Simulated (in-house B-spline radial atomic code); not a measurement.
# No³⁴⁺: excited configurations

Wanted: excitation energies of No³⁴⁺ as differences of total energies (ΔSCF).

The numbers are computed with in-house B-spline radial atomic code version 1 (Dirac-Hartree-Fock, average of configuration, Fermi nucleus, basis-set limit), except any that are marked as measured or tabulated.

**1. The system**

* element: nobelium (Z = 102)
* charge: +34
* electrons: 68
* configuration: [Xe] 4f14
* Hamiltonian: Dirac-Coulomb
* nucleus: Fermi, rms radius 5.899 fm

The outer shells:

[Xe] 4f14
```
[Xe] core
4f [↑↓][↑↓][↑↓][↑↓][↑↓][↑↓][↑↓]
```

Settings, as recorded:

```ini
Z = 102
electrons = 68.0
configuration = [Xe] 4f14
hamiltonian = dirac
method = hf
spin_polarised = False
nucleus = fermi
rms_radius = 5.8989240695087215
mass_number = 259
atomic_mass = 259.100998364
speed_of_light = 137.035999084
```

This reference run was done before. Its total energy is -36220.991827 hartree, and its levels are (the highest eight at most):

```csv
orbital,occupation,energy (eV),<r> (bohr)
4p3/2,4,-2525.33,0.3015
4d3/2,4,-2199.27,0.2943
4d5/2,6,-2121.30,0.3046
4f5/2,6,-1697.72,0.2841
4f7/2,8,-1675.72,0.2889
5s1/2,2,-1457.66,0.5168
5p1/2,2,-1358.65,0.5243
5p3/2,4,-1220.09,0.5810
```

**2. Run with [Xe] 4f13 5f1**

Settings: those of step 1 with these lines changed.

```diff
@@ -2,3 +2,3 @@
 electrons = 68.0
-configuration = [Xe] 4f14
+configuration = [Xe] 4f13 5f1
 hamiltonian = dirac
```

From the run's result record (rounded, not every field):

```text
{
  "status": "converged",
  "iterations": 9,
  "energy [hartree]": {"total": -36192.0332352, "kinetic": 47400.2287524, "nuclear": -93458.4216279, "coulomb": 10383.3926922, "exact_exchange": -517.233051883},
  "breit [hartree]": {"gaunt": 61.35213, "retardation": -6.352725, "frequency_dependence": -1.662624},
  "qed [hartree]": {"self_energy": 54.03036, "uehling": -16.03204, "wichmann_kroll": 0.9477635},
  "recoil [hartree]": 0.04131861,
  "total_with_corrections [hartree]": -36099.7090477,
  "orbitals [hartree, bohr; first row names the columns]": [
    ["name", "occ", "eps", "<r>"],
    ["1s1/2", 2.0, -5567.8075, 0.01162],
    ["2s1/2", 2.0, -1123.9797, 0.047822],
    ["2p1/2", 2.0, -1088.5263, 0.038101],
    ["2p3/2", 4.0, -849.92692, 0.049751],
    ["3s1/2", 2.0, -325.97257, 0.12507],
    ["3p1/2", 2.0, -309.72853, 0.11676],
    ["3p3/2", 4.0, -252.61533, 0.13736],
    ["3d3/2", 4.0, -227.70511, 0.11789],
    ["3d5/2", 6.0, -216.97169, 0.12377],
    ["4s1/2", 2.0, -117.55503, 0.26753],
    ["4p1/2", 2.0, -109.90836, 0.26411],
    ["4p3/2", 4.0, -93.736237, 0.30048],
    ["4d3/2", 4.0, -81.749951, 0.29307],
    ["4d5/2", 6.0, -78.85757, 0.30333],
    ["5s1/2", 2.0, -54.03115, 0.51399],
    ["5p1/2", 2.0, -50.38314, 0.5212],
    ["5p3/2", 4.0, -45.213298, 0.57751],
    ["4f5/2", 5.5714, -63.434028, 0.2821],
    ["4f7/2", 7.4286, -62.614851, 0.28684],
    ["5f5/2", 0.42857, -32.89665, 0.63664],
    ["5f7/2", 0.57143, -32.673235, 0.64263]
  ],
  "sum_r [bohr^k]": {"-1": 916.6118, "1": 16.62179, "2": 6.471894},
  "energy_minus_base [hartree]": 28.9585919,
  "energy_minus_base_with_corrections [hartree]": 28.95155
}
```

Wall time 0.99 s (1 thread, shared host).

energy_minus_base is the energy less that of the reference run.

Radial density 4πr²n(r) and radial functions P(r) = rR(r):

```csv
r (bohr),4πr²n,4f7/2,5f7/2
0.00117,49.05,0.0000,0.0000
0.00175,75.11,0.0000,0.0000
0.00260,107.6,0.0000,0.0000
0.00387,141.7,0.0000,0.0000
0.00576,165.7,0.0001,0.0001
0.00858,166.7,0.0004,0.0002
0.0128,149.9,0.0015,0.0010
0.0190,151.7,0.0063,0.0040
0.0283,189.6,0.0243,0.0154
0.0421,195.7,0.0852,0.0536
0.0627,163.2,0.2621,0.1633
0.0933,196.5,0.6694,0.4068
0.139,159.3,1.3368,0.7610
0.207,133.8,1.9205,0.8892
0.308,119.9,1.7962,0.2481
0.458,46.31,0.9562,-0.9810
0.682,16.82,0.2303,-1.4227
1.02,1.037,0.0167,-0.6173
1.51,0.005893,0.0002,-0.0691
2.25,1.012e-06,0.0000,-0.0010
```

On the record's full grid the radial density has clear maxima near r = 0.0070, 0.035, 0.093, 0.25 bohr.

**3. Run with [Kr] 4d9 4f14 5s2 5p6 7g1**

Settings: those of step 2 with these lines changed.

```diff
@@ -2,3 +2,3 @@
 electrons = 68.0
-configuration = [Xe] 4f13 5f1
+configuration = [Kr] 4d9 4f14 5s2 5p6 7g1
 hamiltonian = dirac
```

Main fields:

```text
{
  "status": "converged",
  "iterations": 9,
  "energy [hartree]": {"total": -36155.4881929, "kinetic": 47361.2549266, "nuclear": -93324.186558, "coulomb": 10323.0762673, "exact_exchange": -515.632828798},
  "breit [hartree]": {"gaunt": 61.26697, "retardation": -6.338805, "frequency_dependence": -1.662336},
  "qed [hartree]": {"self_energy": 54.03151, "uehling": -16.03343, "wichmann_kroll": 0.9478444},
  "recoil [hartree]": 0.04131079,
  "total_with_corrections [hartree]": -36063.2351228,
  "orbitals [hartree, bohr; first row names the columns]": [
    ["name", "occ", "eps", "<r>"],
    ["1s1/2", 2.0, -5569.1415, 0.01162],
    ["2s1/2", 2.0, -1125.2157, 0.047817],
    ["2p1/2", 2.0, -1089.7946, 0.038097],
    ["2p3/2", 4.0, -851.1466, 0.049743],
    ["3s1/2", 2.0, -326.89034, 0.12503],
    ["3p1/2", 2.0, -310.67309, 0.11672],
    ["3p3/2", 4.0, -253.51529, 0.13731],
    ["3d3/2", 4.0, -228.64957, 0.11796],
    ["3d5/2", 6.0, -217.89959, 0.12386],
    ["4s1/2", 2.0, -118.31189, 0.26747],
    ["4p1/2", 2.0, -110.64196, 0.26403],
    ["4p3/2", 4.0, -94.467919, 0.30041],
    ["4d3/2", 3.6, -82.605525, 0.29278],
    ["4d5/2", 5.4, -79.713921, 0.30298],
    ["4f5/2", 6.0, -64.171686, 0.28199],
    ["4f7/2", 8.0, -63.352473, 0.28673],
    ["5s1/2", 2.0, -54.736708, 0.5128],
    ["5p1/2", 2.0, -51.077653, 0.51979],
    ["5p3/2", 4.0, -45.867253, 0.57549],
    ["7g7/2", 0.44444, -13.417011, 1.6566],
    ["7g9/2", 0.55556, -13.402163, 1.6591]
  ],
  "sum_r [bohr^k]": {"-1": 915.2958, "1": 17.60739, "2": 9.110823},
  "energy_minus_base [hartree]": 65.5036342,
  "energy_minus_base_with_corrections [hartree]": 65.425475
}
```

It took 1.3 s on 1 thread, shared host.

**4. Run with [Xe] 4f13 9p1**

Settings: those of step 3 with these lines changed.

```diff
@@ -2,3 +2,3 @@
 electrons = 68.0
-configuration = [Kr] 4d9 4f14 5s2 5p6 7g1
+configuration = [Xe] 4f13 9p1
 hamiltonian = dirac
```

Main fields:

```text
{
  "status": "converged",
  "iterations": 9,
  "energy [hartree]": {"total": -36169.5735365, "kinetic": 47379.6888264, "nuclear": -93338.3720596, "coulomb": 10305.6716642, "exact_exchange": -516.561967425},
  "breit [hartree]": {"gaunt": 61.35519, "retardation": -6.352532, "frequency_dependence": -1.663486},
  "qed [hartree]": {"self_energy": 54.03502, "uehling": -16.03294, "wichmann_kroll": 0.94782},
  "recoil [hartree]": 0.04130905,
  "total_with_corrections [hartree]": -36077.2431625,
  "orbitals [hartree, bohr; first row names the columns]": [
    ["name", "occ", "eps", "<r>"],
    ["1s1/2", 2.0, -5569.0004, 0.01162],
    ["2s1/2", 2.0, -1125.2087, 0.047823],
    ["2p1/2", 2.0, -1089.7478, 0.038102],
    ["2p3/2", 4.0, -851.15797, 0.049752],
    ["3s1/2", 2.0, -327.21147, 0.12506],
    ["3p1/2", 2.0, -310.96796, 0.11675],
    ["3p3/2", 4.0, -253.84636, 0.13735],
    ["3d3/2", 4.0, -228.93992, 0.11788],
    ["3d5/2", 6.0, -218.20535, 0.12376],
    ["4s1/2", 2.0, -118.708, 0.26739],
    ["4p1/2", 2.0, -111.06252, 0.26395],
    ["4p3/2", 4.0, -94.866347, 0.30023],
    ["4d3/2", 4.0, -82.88238, 0.29277],
    ["4d5/2", 6.0, -79.983609, 0.30298],
    ["5s1/2", 2.0, -54.998566, 0.51241],
    ["5p1/2", 2.0, -51.337256, 0.51935],
    ["5p3/2", 4.0, -46.116596, 0.57499],
    ["4f5/2", 5.5714, -64.570889, 0.28166],
    ["4f7/2", 7.4286, -63.748711, 0.28639],
    ["9p1/2", 0.33333, -10.613306, 2.4552],
    ["9p3/2", 0.66667, -10.131719, 2.5731]
  ],
  "sum_r [bohr^k]": {"-1": 915.4349, "1": 18.48771, "2": 13.12898},
  "energy_minus_base [hartree]": 51.4182907,
  "energy_minus_base_with_corrections [hartree]": 51.4174353
}
```

It took 2.7 s on 1 thread, shared host.

**5. Run with [Xe] 4f13 9s1**

Settings: those of step 4 with these lines changed.

```diff
@@ -2,3 +2,3 @@
 electrons = 68.0
-configuration = [Xe] 4f13 9p1
+configuration = [Xe] 4f13 9s1
 hamiltonian = dirac
```

Main fields:

```text
{
  "status": "converged",
  "iterations": 9,
  "energy [hartree]": {"total": -36170.2487603, "kinetic": 47381.3936471, "nuclear": -93342.2372084, "coulomb": 10307.1626741, "exact_exchange": -516.567873143},
  "breit [hartree]": {"gaunt": 61.35417, "retardation": -6.352226, "frequency_dependence": -1.662991},
  "qed [hartree]": {"self_energy": 54.04053, "uehling": -16.03487, "wichmann_kroll": 0.9479216},
  "recoil [hartree]": 0.04131302,
  "total_with_corrections [hartree]": -36077.9149199,
  "orbitals [hartree, bohr; first row names the columns]": [
    ["name", "occ", "eps", "<r>"],
    ["1s1/2", 2.0, -5568.98, 0.01162],
    ["2s1/2", 2.0, -1125.1892, 0.047823],
    ["2p1/2", 2.0, -1089.7263, 0.038102],
    ["2p3/2", 4.0, -851.13628, 0.049752],
    ["3s1/2", 2.0, -327.19093, 0.12506],
    ["3p1/2", 2.0, -310.94516, 0.11675],
    ["3p3/2", 4.0, -253.82353, 0.13735],
    ["3d3/2", 4.0, -228.91751, 0.11787],
    ["3d5/2", 6.0, -218.1829, 0.12376],
    ["4s1/2", 2.0, -118.68731, 0.26739],
    ["4p1/2", 2.0, -111.03943, 0.26396],
    ["4p3/2", 4.0, -94.843388, 0.30024],
    ["4d3/2", 4.0, -82.859756, 0.29277],
    ["4d5/2", 6.0, -79.961011, 0.30298],
    ["5s1/2", 2.0, -54.978598, 0.51238],
    ["5p1/2", 2.0, -51.314842, 0.51937],
    ["5p3/2", 4.0, -46.094542, 0.57502],
    ["4f5/2", 5.5714, -64.548233, 0.28166],
    ["4f7/2", 7.4286, -63.726071, 0.28639],
    ["9s1/2", 1.0, -10.967489, 2.4019]
  ],
  "sum_r [bohr^k]": {"-1": 915.4728, "1": 18.35594, "2": 12.39212},
  "energy_minus_base [hartree]": 50.7430668,
  "energy_minus_base_with_corrections [hartree]": 50.7456779
}
```

Wall time 0.92 s (1 thread, shared host).

**6. [Kr] 4d10 4f14 5s2 5p5 7p1**

Settings: those of step 5 with these lines changed.

```diff
@@ -2,3 +2,3 @@
 electrons = 68.0
-configuration = [Xe] 4f13 9s1
+configuration = [Kr] 4d10 4f14 5s2 5p5 7p1
 hamiltonian = dirac
```

Main fields:

```text
{
  "status": "converged",
  "iterations": 9,
  "energy [hartree]": {"total": -36193.2885787, "kinetic": 47393.1599035, "nuclear": -93459.5840143, "coulomb": 10392.5281602, "exact_exchange": -519.392628099},
  "breit [hartree]": {"gaunt": 61.30955, "retardation": -6.34472, "frequency_dependence": -1.659157},
  "qed [hartree]": {"self_energy": 54.0161, "uehling": -16.02981, "wichmann_kroll": 0.9476074},
  "recoil [hartree]": 0.04129734,
  "total_with_corrections [hartree]": -36101.0077054,
  "orbitals [hartree, bohr; first row names the columns]": [
    ["name", "occ", "eps", "<r>"],
    ["1s1/2", 2.0, -5567.7439, 0.01162],
    ["2s1/2", 2.0, -1123.7706, 0.047819],
    ["2p1/2", 2.0, -1088.3442, 0.038099],
    ["2p3/2", 4.0, -849.70733, 0.049748],
    ["3s1/2", 2.0, -325.64342, 0.12507],
    ["3p1/2", 2.0, -309.40415, 0.11677],
    ["3p3/2", 4.0, -252.29379, 0.13739],
    ["3d3/2", 4.0, -227.39956, 0.11791],
    ["3d5/2", 6.0, -216.66314, 0.1238],
    ["4s1/2", 2.0, -117.4431, 0.26802],
    ["4p1/2", 2.0, -109.79556, 0.26488],
    ["4p3/2", 4.0, -93.710335, 0.3016],
    ["4d3/2", 4.0, -81.743271, 0.29392],
    ["4d5/2", 6.0, -78.872625, 0.30427],
    ["4f5/2", 6.0, -63.321129, 0.28358],
    ["4f7/2", 8.0, -62.510623, 0.2884],
    ["5s1/2", 2.0, -54.179374, 0.51479],
    ["5p1/2", 1.6667, -50.634502, 0.52188],
    ["5p3/2", 3.3333, -45.498716, 0.57779],
    ["7p1/2", 0.33333, -19.607715, 1.3246],
    ["7p3/2", 0.66667, -18.407522, 1.4122]
  ],
  "sum_r [bohr^k]": {"-1": 916.6232, "1": 17.13236, "2": 7.912464},
  "energy_minus_base [hartree]": 27.7032484,
  "energy_minus_base_with_corrections [hartree]": 27.6528923
}
```

Run time: 0.94 s. Hardware: 1 thread, shared host.

**7. The excitation energies**

| net move | configuration | energy above the reference (eV) | with Breit, QED, recoil (eV) | largest <r> (bohr) |
| --- | --- | --- | --- | --- |
| 5p → 7p | [Kr] 4d10 4f14 5s2 5p5 7p1 | 753.84 | 752.47 | 1.41 |
| 4f → 5f | [Xe] 4f13 5f1 | 788.00 | 787.81 | 0.643 |
| 4f → 9s | [Xe] 4f13 9s1 | 1380.79 | 1380.86 | 2.40 |
| 4f → 9p | [Xe] 4f13 9p1 | 1399.16 | 1399.14 | 2.57 |
| 4d → 7g | [Kr] 4d9 4f14 5s2 5p6 7g1 | 1782.44 | 1780.32 | 1.66 |

Quantum defects of the promoted electron, δ = n − ζ/√(−2ε) with ζ = 35 and ε its orbital energy in hartree:

| promotion | δ |
| --- | --- |
| 5p → 7p | 1.293 |
| 4f → 9s | 1.527 |
| 4f → 9p | 1.286 |
| 4d → 7g | 0.241 |

What this shows: The energies run from 753.84 eV (5p → 7p) to 1782.44 eV (4d → 7g). Koopmans' estimate of the ionisation threshold is 1220.09 eV; 3 configurations exceed it by over 2 % and could autoionise. Two partly filled shells share a symmetry and can mix in the average, which may lower the energy, for: 5p → 7p; 4f → 5f. These are averages over configurations, without correlation, not spectroscopic levels.
